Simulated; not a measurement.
**Migration of V in GaP**

How high is the barrier in GaP when V trades places with a neighbouring Ga vacancy? Supercell of 16 sites; relaxed ends, then a climbing-image band.

Computed with an electronic-structure code (DFT PBE, scalar-relativistic, plane waves, PAW, unless a step's input says otherwise).

1 further run of the same task is left out (set aside as unsound or not needed).

**1. Starting point**

It takes space group F-43m (No. 216, cubic). Conventional cell: a = 5.505 Å, b = 5.505 Å, c = 5.505 Å, α = 90.00°, β = 90.00°, γ = 90.00°. Around Ga (site symmetry -43m) lie 4 P at 2.38 Å. P (site symmetry -43m) is surrounded by 4 Ga at 2.38 Å.

Coordinates:

```
Ga P
1.0
     0.00000    2.75256    2.75256
     2.75256    0.00000    2.75256
     2.75256    2.75256    0.00000
Ga P
1 1
Direct
  0.00000 0.00000 0.00000
  0.25000 0.25000 0.25000
```

It goes back to an entry of the Materials Project.

It is the result of an earlier relaxation at this level (volume 20.85 Å³/atom; gap on the mesh: 1.58 eV).

**2. Relaxing the first end**

The supercell's rows are 2 -2 0; 2 0 -2; 2 0 0 in vectors of the relaxed cell. Atom 1 is the V that will move.

Contents of input.yaml:

```yaml
crystal:
  lattice:
    - [-5.5051169764, 5.5051169764, 0.0]
    - [-5.5051169764, 0.0, 5.5051169764]
    - [0.0, 5.5051169764, 5.5051169764]
  atoms:
    - { symbol: V, position: [1.0, 1.0, 0.5], spin: 2.0 }
    - { symbol: Ga, position: [1.0, 0.5, 0.5] }
    - { symbol: Ga, position: [1.0, 1.0, 0.0] }
    - { symbol: Ga, position: [0.5, 0.5, 0.5] }
    - { symbol: Ga, position: [0.5, 1.0, 0.0] }
    - { symbol: Ga, position: [1.0, 0.5, 0.0] }
    - { symbol: Ga, position: [0.5, 0.5, 0.0] }
    - { symbol: P, position: [0.875, 0.875, 0.375] }
    - { symbol: P, position: [0.375, 0.875, 0.375] }
    - { symbol: P, position: [0.875, 0.375, 0.375] }
    - { symbol: P, position: [0.875, 0.875, 0.875] }
    - { symbol: P, position: [0.375, 0.375, 0.375] }
    - { symbol: P, position: [0.375, 0.875, 0.875] }
    - { symbol: P, position: [0.875, 0.375, 0.875] }
    - { symbol: P, position: [0.375, 0.375, 0.875] }
basis:
  ecutwfc: 420
  xc_grid: 2
kpoints:
  mp_grid: { grid: [2, 2, 2], shift: [0.0, 0.0, 0.0] }
hamiltonian:
  xc: pbe
scf:
  occupations: { method: gaussian, width: 0.02 }
output:
  forces: true
  stress: false
  eigenvalues: true
  populations: true
magnetization:
  spin_polarized: true
relax:
  adjacent_minimum: "off"
  f_tol: 0.02
  max_steps: 60
```

Run with:

```sh
$ dft run input.yaml --threads 4 --pin off --max-ram 10240MiB --backend cpu --events-out ev --progress --plain --runs-dir out
```

Output, shortened:

```text
Warning: RAYON_NUM_THREADS=4 ignored (pool sized by the plan → 4); use --threads N
[...]
Pseudopotentials: kind: paw
Pseudopotential: V, paw, valence charge 13, recommended cutoff 420 eV (normal), V.paw
Pseudopotential: Ga, paw, valence charge 13, recommended cutoff 420 eV (normal), Ga.paw
Pseudopotential: P, paw, valence charge 5, recommended cutoff 420 eV (normal), P.paw
Functional definition: PBE
[...]
Crystal: 15 atoms, lattice volume = 333.680 Å³
Basis set: ecut = 420 eV, 6423 PW (Γ), exchange–correlation on 108×108×108 points (8 copies of the dense FFT grid, shifted against one another)
Bands: 82, of which v1, the nominal top of the filled ones, is band 66 counted from 1 (65 counted from 0)
Symmetry: 4 space group operations
[...]
relax step   1: F+E_penalty+E_count = -31657.63511638 eV  Δ(F+E_penalty+E_count) = +0.000e0 eV  max|allowed force component| = 8.336e-1 eV/Å  Δτ_max = 0.0000 Å  (14 SCF iters, dr2 threshold 1.00e-5 eV, accepted)
[...]
relax step   2: F+E_penalty+E_count = -31657.77615465 eV  Δ(F+E_penalty+E_count) = -1.410e-1 eV  max|allowed force component| = 4.614e-1 eV/Å  Δτ_max = 0.0803 Å  (23 SCF iters, dr2 threshold 4.34e-5 eV, accepted)
[...]
spin=Collinear: Resta preconditioning applied to the charge; magnetization (m = ρ↑ − ρ↓) channel mixes plain (no charge-response kernel on spin).
[...]
SCF iter   4: F=—  HF=-31657.708488 eV  |F-HF|=—  |Δ(HF+E_count)|=   1.16e-3  Δρ=1.04e-3 (↑1.04e-3 ↓3.73e-4)  dr2=7.00e-3  dr2_m=5.07e-4  M=0.248 μB ∫|m|=0.279 μB  β_m=0.72  ethr=2.42e-6  ⟨swp⟩=3.0  Hψ=1705  notcnv=0  defer=100
```

**3. The log goes on: V on a Ga site beside a Ga vacancy, charge +0, atoms relaxed**

The log, continued:

```text
SCF iter   5: F=—  HF=-31657.708454 eV  |F-HF|=—  |Δ(HF+E_count)|=   3.42e-5  Δρ=2.61e-4 (↑1.79e-4 ↓2.61e-4)  dr2=1.63e-4  dr2_m=9.11e-5  M=0.248 μB ∫|m|=0.298 μB  β_m=0.81  ethr=2.42e-6  ⟨swp⟩=2.7  Hψ=1553  notcnv=0  defer=100
SCF iter   6: F=—  HF=-31657.708549 eV  |F-HF|=—  |Δ(HF+E_count)|=   9.51e-5  Δρ=1.45e-4 (↑1.45e-4 ↓8.74e-5)  dr2=5.09e-5  dr2_m=3.32e-5  M=0.249 μB ∫|m|=0.312 μB  β_m=0.80  ethr=1.24e-7  ⟨swp⟩=2.9  Hψ=1583  notcnv=0  defer=100
SCF iter   7: F=—  HF=-31657.708557 eV  |F-HF|=—  |Δ(HF+E_count)|=   8.24e-6  Δρ=7.02e-5 (↑3.87e-5 ↓7.02e-5)  dr2=1.27e-5  dr2_m=6.35e-6  M=0.249 μB ∫|m|=0.320 μB  β_m=0.74  ethr=3.89e-8  ⟨swp⟩=2.2  Hψ=1479  notcnv=0  defer=100
SCF iter   8: F=—  HF=-31657.708557 eV  |F-HF|=—  |Δ(HF+E_count)|=   7.04e-7  Δρ=1.66e-5 (↑1.24e-5 ↓1.66e-5)  dr2=2.13e-6  dr2_m=3.22e-7  M=0.249 μB ∫|m|=0.324 μB  β_m=0.80  ethr=9.73e-9  ⟨swp⟩=2.2  Hψ=1472  notcnv=0  defer=100
iter 9 did not close the SCF: its close was put off for a magnetic moment that had not settled (scf_convergence_deferred on its scf_iter line)
SCF iter   9: F=-31657.708555 eV  HF=-31657.708558 eV  |F-HF|=2.39e-6  |Δ(HF+E_count)|=   1.00e-6  Δρ=1.12e-5 (↑1.07e-5 ↓1.12e-5)  dr2=2.73e-6  dr2_m=2.87e-8  M=0.249 μB ∫|m|=0.325 μB  β_m=0.90  ethr=1.63e-9  ⟨swp⟩=11.2  Hψ=3992  notcnv=0
SCF iter  10: F=-31657.708557 eV  HF=-31657.708558 eV  |F-HF|=4.19e-7  |Δ(HF+E_count)|=   3.42e-9  Δρ=4.47e-6 (↑4.47e-6 ↓4.00e-6)  dr2=4.60e-7  dr2_m=1.58e-9  M=0.249 μB ∫|m|=0.325 μB  ethr=1.63e-9  ⟨swp⟩=2.3  Hψ=2040  notcnv=0
SCF 3 converged in 10 iterations: F = -31657.708557 eV  dr2 = 4.60e-7
relax step   3: F+E_penalty+E_count = -31657.70855719 eV  Δ(F+E_penalty+E_count) = +6.760e-2 eV  max|allowed force component| = 1.747e0 eV/Å  Δτ_max = 0.1948 Å  (10 SCF iters, dr2 threshold 1.33e-5 eV, rejected (line search))
[... 15 lines left out ...]
relax step   4: F+E_penalty+E_count = -31657.88683232 eV  Δ(F+E_penalty+E_count) = -1.107e-1 eV  max|allowed force component| = 1.342e-1 eV/Å  Δτ_max = 0.0814 Å  (12 SCF iters, accepted)
[... 14 lines left out ...]
relax step   5: F+E_penalty+E_count = -31657.89327767 eV  Δ(F+E_penalty+E_count) = -6.445e-3 eV  max|allowed force component| = 1.285e-1 eV/Å  Δτ_max = 0.0307 Å  (10 SCF iters, dr2 threshold 1.52e-6 eV, accepted)
[... 11 lines left out ...]
relax step   6: F+E_penalty+E_count = -31657.89858816 eV  Δ(F+E_penalty+E_count) = -5.310e-3 eV  max|allowed force component| = 2.678e-2 eV/Å  Δτ_max = 0.0164 Å  (7 SCF iters, dr2 threshold 1.40e-6 eV, accepted)
SCF iter   1: F=—  HF=-31657.899197 eV  |F-HF|=—  |Δ(HF+E_count)|=         —  Δρ=2.23e-4 (↑2.23e-4 ↓2.07e-4)  dr2=3.32e-4  dr2_m=3.77e-5  M=0.250 μB ∫|m|=0.407 μB  β_m=0.65  ethr=4.95e-6  ⟨swp⟩=3.0  Hψ=1449  notcnv=0  defer=104
preconditioner: auto → Resta (q_TF=auto, 2.335 Å⁻¹)  ε∞=4.3  [insulator: Δε(μ)=0.066 eV  Ē_g=12.329 eV  σ=0.020 eV  W_gap=0.98  n_scr=64 (ndim 8)  ℏωp=22.5 eV  f_vac=0.011  D(μ)=0.51/eV (n_scr^D=0)  ε∞_Penn≈4.3]
spin=Collinear: Resta preconditioning applied to the charge; magnetization (m = ρ↑ − ρ↓) channel mixes plain (no charge-response kernel on spin).
SCF iter   2: F=—  HF=-31657.899141 eV  |F-HF|=—  |Δ(HF+E_count)|=   5.57e-5  Δρ=8.78e-5 (↑8.78e-5 ↓8.38e-5)  dr2=4.44e-5  dr2_m=5.71e-6  M=0.250 μB ∫|m|=0.408 μB  β_m=0.65  ethr=2.53e-7  ⟨swp⟩=2.0  Hψ=1123  notcnv=0  defer=104
SCF iter   3: F=—  HF=-31657.899145 eV  |F-HF|=—  |Δ(HF+E_count)|=   3.25e-6  Δρ=1.71e-5 (↑1.67e-5 ↓1.71e-5)  dr2=2.49e-6  dr2_m=1.20e-7  M=0.250 μB ∫|m|=0.408 μB  β_m=0.73  ethr=3.39e-8  ⟨swp⟩=2.0  Hψ=1089  notcnv=0  defer=104
SCF iter   4: F=—  HF=-31657.899145 eV  |F-HF|=—  |Δ(HF+E_count)|=   6.97e-7  Δρ=7.40e-6 (↑5.68e-6 ↓7.40e-6)  dr2=4.19e-7  dr2_m=3.37e-8  M=0.250 μB ∫|m|=0.408 μB  β_m=0.67  ethr=1.90e-9  ⟨swp⟩=2.0  Hψ=1435  notcnv=0  defer=104
SCF iter   5: F=—  HF=-31657.899145 eV  |F-HF|=—  |Δ(HF+E_count)|=   4.26e-8  Δρ=3.90e-6 (↑2.95e-6 ↓3.90e-6)  dr2=7.96e-8  dr2_m=2.03e-8  M=0.250 μB ∫|m|=0.409 μB  β_m=0.78  ethr=3.20e-10  ⟨swp⟩=2.0  Hψ=1436  notcnv=0  defer=104
iter 6 did not close the SCF: its close was put off for a magnetic moment that had not settled (scf_convergence_deferred on its scf_iter line)
SCF iter   6: F=-31657.899145 eV  HF=-31657.899145 eV  |F-HF|=3.54e-8  |Δ(HF+E_count)|=   6.24e-8  Δρ=1.92e-6 (↑9.53e-7 ↓1.92e-6)  dr2=4.76e-8  dr2_m=2.71e-9  M=0.250 μB ∫|m|=0.409 μB  β_m=0.88  ethr=6.08e-11  ⟨swp⟩=11.0  Hψ=3917  notcnv=0
iter 7 did not close the SCF: its close was put off for a magnetic moment that had not settled (scf_convergence_deferred on its scf_iter line)
SCF iter   7: F=-31657.899145 eV  HF=-31657.899145 eV  |F-HF|=1.78e-9  |Δ(HF+E_count)|=   4.32e-9  Δρ=6.70e-7 (↑6.70e-7 ↓3.46e-7)  dr2=2.80e-9  dr2_m=6.29e-10  M=0.250 μB ∫|m|=0.409 μB  β_m=0.94  ethr=3.63e-11  ⟨swp⟩=2.0  Hψ=2843  notcnv=0
SCF iter   8: F=-31657.899145 eV  HF=-31657.899145 eV  |F-HF|=6.86e-8  |Δ(HF+E_count)|=   5.16e-9  Δρ=1.80e-6 (↑1.80e-6 ↓1.56e-6)  dr2=7.23e-8  dr2_m=5.93e-11  M=0.250 μB ∫|m|=0.409 μB  ethr=2.13e-12  ⟨swp⟩=1.2  Hψ=2339  notcnv=0
SCF 7 converged in 8 iterations: F = -31657.899145 eV  dr2 = 7.23e-8
relax step   7: F+E_penalty+E_count = -31657.89914522 eV  Δ(F+E_penalty+E_count) = -5.571e-4 eV  max|allowed force component| = 1.465e-2 eV/Å  Δτ_max = 0.0075 Å  (8 SCF iters, accepted)
SCF converged after 8 iterations
Magnetization: 0.2500 μB (65.6250 up, 65.3750 down)
Absolute magnetization: 0.4089 μB (∫|ρ↑−ρ↓|, with the PAW one-centre terms)
Spin contamination: 0.0065 ħ² per cell (⟨S²⟩ above its minimum at these occupations)
Per-site moments (μB) at R_I (Å): [(-0.055335601217410005, 0.9229105865299569), (0.0017080856401836776, 0.9723591995542132), (0.0017080856401838558, 0.9723591995542125), (0.0017080856401834904, 0.9723591995542124), (0.0017080856401838504, 0.9723591995542132), (-0.0002080541461915854, 0.979780623208244), (-0.0009380459982421373, 0.9839769704223554), (0.036891086273456726, 0.9229105865299577), (0.03689108627345659, 0.9229105865299569), (0.0037923852137162583, 0.9753729765875768), (0.0037923852137162497, 0.9753729765875773), (0.03687899147443121, 0.9723591995542124), (0.036878991474431314, 0.9723591995542125), (0.0008214660738825234, 0.9797806232082445), (0.000821466073882422, 0.979780623208244)]
Free energy (F): -31657.899145 eV
Harris-Foulkes:  -31657.899145 eV  (|F-HF|=6.86e-8)
Internal energy: -31657.899041 eV  (E = F + TS)
E sigma→0 (E₀):  -31657.899093 eV
Entropy (-TS):   -0.000104 eV (-0.007 meV/atom)
Fermi energy:    6.051796 eV
--- Per-component energies (eV) ---
  E_band       = -739.175352
  E_kinetic    = 1577.023677
  E_local      = -15893.237282  (includes V_loc(G=0)·N_el)
  E_nonlocal   = 2776.211628
  E_hartree    = 7258.804401
  E_xc         = -1027.519481
  E_vxc        = -986.761038  (∫ρ·V_xc dr)
  E_paw        = -17603.278651  (= ΣΔE_a)
  E_vpaw       = -2730.033110  (= ΣTr[D̂ρ^β])
  E_aug_tail   = -0.000295  (compensation charges beyond the density's cutoff)
  E_ewald      = -8745.903038
  E_smearing   = -0.000104  (= −TS)
  E_closure    = 0.000000  (closes the sum)
  Σ components = -31657.899145   (vs F -31657.899145, Δ=0.00e0)
--- Forces (eV/Å), atoms counted from 1 ---
  atom   1  V     -0.00000000    -0.00000000     0.01464435
  atom   2  Ga    -0.00097526     0.00443292     0.00122205
  atom   3  Ga    -0.00443292     0.00097526     0.00122205
  atom   4  Ga     0.00443292    -0.00097526     0.00122205
  atom   5  Ga     0.00097526    -0.00443292     0.00122205
  atom   6  Ga    -0.00000000    -0.00000000     0.00296968
  atom   7  Ga     0.00000000    -0.00000000    -0.00934021
  atom   8  P      0.00167348    -0.00167348    -0.01086001
  atom   9  P     -0.00167348     0.00167348    -0.01086001
  atom  10  P     -0.00076552    -0.00076552     0.00160810
  atom  11  P      0.00076552     0.00076552     0.00160810
  atom  12  P      0.00315495     0.00315495     0.00129252
  atom  13  P     -0.00315495    -0.00315495     0.00129252
  atom  14  P      0.00891899    -0.00891899     0.00135125
  atom  15  P     -0.00891899     0.00891899     0.00135125
  max |Σ_I F_I| component: 5.43e-5 eV/Å
--- Band table (eV; the first three rows and the last of 10) ---
  k-point 0 ↑: bands = ["-58.3395", "-32.4093", "-32.1892", "-32.0031", "-8.6807", "-8.6799", "-8.6782", "-8.6301", "-8.6237", "-8.6146", "-8.5907", "-8.5896", "-8.5772", "-8.5768", "-8.5762", "-8.5600", "-8.5583", "-8.5543", "-8.5498", "-8.5469", "-8.5230", "-8.5178", "-8.5137", "-8.5130", "-8.5090", "-8.4982", "-8.4917", "-8.4865", "-8.4804", "-8.4670", "-8.4469", "-8.4447", "-8.3918", "-8.3789", "-5.9131", "-4.2187", "-4.1673", "-3.9623", "-3.7904", "-3.2881", "-3.2453", "-3.1912", "-0.5233", "-0.4801", "-0.4527", "-0.2104", "-0.1704", "1.4554", "2.6661", "3.5163", "3.6224", "3.7127", "3.7923", "3.8533", "4.0070", "4.1963", "4.2441", "4.3666", "4.6114", "5.0549", "5.0735", "5.2649", "5.5916", "5.7532", "5.9358", "6.1083", "6.3020", "6.8102", "7.4226", "7.5885", "7.6702", "7.6996", "7.8931", "8.0930", "8.2165", "8.4326", "8.5501", "8.8773", "8.9829", "9.3714", "10.3098", "10.3910"]
  k-point 1 ↑: bands = ["-58.3395", "-32.4093", "-32.1892", "-32.0031", "-8.6770", "-8.6731", "-8.6683", "-8.6255", "-8.6204", "-8.6163", "-8.5946", "-8.5896", "-8.5782", "-8.5713", "-8.5700", "-8.5669", "-8.5578", "-8.5566", "-8.5538", "-8.5406", "-8.5384", "-8.5164", "-8.5158", "-8.5066", "-8.5013", "-8.5004", "-8.5003", "-8.4856", "-8.4842", "-8.4668", "-8.4519", "-8.4513", "-8.3934", "-8.3798", "-5.4441", "-4.9410", "-3.9826", "-3.8973", "-3.8548", "-3.6011", "-3.5340", "-3.3939", "-0.0310", "0.0095", "0.0308", "0.1989", "1.2223", "2.1062", "2.6216", "2.8385", "2.8780", "3.0717", "3.1890", "3.4583", "3.8492", "3.9008", "3.9235", "4.1203", "4.1960", "4.4512", "4.6245", "4.6866", "5.2688", "5.4336", "5.5767", "5.5971", "6.3363", "6.5669", "7.1049", "7.7767", "8.0884", "8.1094", "8.4944", "8.5338", "8.6207", "8.9067", "9.7772", "10.5833", "10.6423", "10.7705", "10.8436", "10.8875"]
  k-point 2 ↑: bands = ["-58.3395", "-32.4093", "-32.1892", "-32.0031", "-8.6704", "-8.6669", "-8.6664", "-8.6329", "-8.6198", "-8.6155", "-8.5991", "-8.5957", "-8.5816", "-8.5733", "-8.5638", "-8.5612", "-8.5584", "-8.5569", "-8.5535", "-8.5493", "-8.5226", "-8.5225", "-8.5095", "-8.5069", "-8.5068", "-8.4962", "-8.4937", "-8.4894", "-8.4814", "-8.4683", "-8.4593", "-8.4554", "-8.3949", "-8.3808", "-5.0974", "-4.9629", "-4.3436", "-4.2933", "-4.1031", "-3.6352", "-3.2343", "-3.1369", "-0.2879", "0.2314", "0.6536", "0.7473", "1.4822", "2.1516", "2.4354", "2.5641", "2.7621", "2.8388", "2.9650", "3.2056", "3.4693", "3.6635", "4.0306", "4.0579", "4.3204", "4.3416", "4.5666", "4.5749", "4.8321", "5.0527", "5.3300", "5.8297", "6.4174", "6.8363", "6.9810", "7.4534", "7.9343", "8.4888", "8.8800", "9.1458", "9.2482", "9.5744", "10.2658", "10.6088", "10.6193", "11.0511", "11.0825", "11.6128"]
  k-point 4 ↓: bands = ["-58.4035", "-32.4692", "-32.2434", "-32.0791", "-8.6726", "-8.6695", "-8.6681", "-8.6210", "-8.6142", "-8.6072", "-8.5937", "-8.5902", "-8.5804", "-8.5715", "-8.5693", "-8.5630", "-8.5580", "-8.5571", "-8.5548", "-8.5429", "-8.5406", "-8.5153", "-8.5108", "-8.5061", "-8.5055", "-8.4956", "-8.4952", "-8.4900", "-8.4887", "-8.4694", "-8.4583", "-8.4467", "-8.3942", "-8.3809", "-5.0389", "-4.9953", "-4.3110", "-4.2783", "-3.9966", "-3.7209", "-3.1473", "-3.1441", "-0.0301", "0.0064", "0.8374", "0.8814", "1.6622", "1.7409", "2.6197", "2.7068", "2.7272", "2.8123", "2.9531", "3.3014", "3.3374", "3.3756", "3.8869", "4.1717", "4.1992", "4.5203", "4.6432", "4.6537", "4.8077", "4.8229", "5.4525", "6.0964", "6.1461", "6.7917", "7.1290", "7.6912", "7.9090", "8.6104", "8.6313", "9.4142", "9.4766", "10.1000", "10.2184", "10.2919", "10.7495", "11.0313", "11.0998", "11.3635"]
--- Relaxed structure (7 steps of the walk, 6 accepted, 0 SCFs on fresh bases) ---
  F+E_penalty+E_count = -31657.89914522 eV   max|allowed force component| = 1.465e-2 eV/Å
  atoms:
    - { symbol: V, position: [0.9945954239575048, 1.005404576042495, 0.505404576042495] }
    - { symbol: Ga, position: [1.0134495074573657, 0.5003998494080977, 0.49709734477876594] }
    - { symbol: Ga, position: [1.0134495074573657, 0.9970973447787659, 0.00039984940809772995] }
    - { symbol: Ga, position: [0.4890532983557702, 0.5003998494080976, 0.4970973447787661] }
    - { symbol: Ga, position: [0.4890532983557702, 0.9970973447787661, 0.0003998494080975079] }
    - { symbol: Ga, position: [1.0042552689112105, 0.4957447310887892, -0.004255268911210697] }
    - { symbol: Ga, position: [0.4993780018544307, 0.5006219981455692, 0.0006219981455692081] }
    - { symbol: P, position: [0.8821305512981578, 0.8856731542318559, 0.3856731542318561] }
    - { symbol: P, position: [0.34652314023812947, 0.8856731542318559, 0.3856731542318561] }
    - { symbol: P, position: [0.873975169040343, 0.37730927948250226, 0.37474038243681085] }
    - { symbol: P, position: [0.873975169040343, 0.8747403824368108, 0.8773092794825023] }
    - { symbol: P, position: [0.38356034987823784, 0.3575005265744891, 0.3753787736690352] }
    - { symbol: P, position: [0.3835603498782374, 0.8753787736690352, 0.8575005265744892] }
    - { symbol: P, position: [0.8751634467985832, 0.37347951786143485, 0.8734795178614346] }
    - { symbol: P, position: [0.3778775174785467, 0.3734795178614348, 0.8734795178614347] }
--- Löwdin populations: 15 sites ---
  site symbol       q [e]    m [muB]
     0      V     12.2541    -0.0765
     1     Ga     12.9420     0.0003
     2     Ga     12.9420     0.0003
     3     Ga     12.9420     0.0003
     4     Ga     12.9420     0.0003
     5     Ga     12.9373    -0.0007
     6     Ga     12.9422    -0.0043
     7      P      5.1646     0.0840
     8      P      5.1646     0.0840
     9      P      5.1355     0.0070
    10      P      5.1355     0.0070
    11      P      5.0146     0.0729
    12      P      5.0146     0.0729
    13      P      5.0090     0.0015
    14      P      5.0090     0.0015
  spilling = 0.003443 (of n_electrons = 131.000000)
```

Run time: 31 s. Hardware: 4 threads of Intel Xeon 6975P-C (Granite Rapids), shared host; peak memory 1.2 GiB.

Step by step:

```tsv
step	energy from step 1 (eV/cell)	largest force component (eV/Å)
1	0.0000	0.8336
2	-0.1410	0.4614
3x	-0.0734	1.7472
4	-0.2517	0.1342
5	-0.2582	0.1285
6	-0.2635	0.0268
7	-0.2640	0.0146
```

Step 1 is the start. 1 step was tried and not accepted (3; marked x where the table lists them).

The largest move, 0.18 Å, is shared by several atoms, P9 among them.

Total moment 0.25 μB. The largest moments inside atomic spheres (μB): V1 (-0.06).

(Continued in part 2 of 4.)
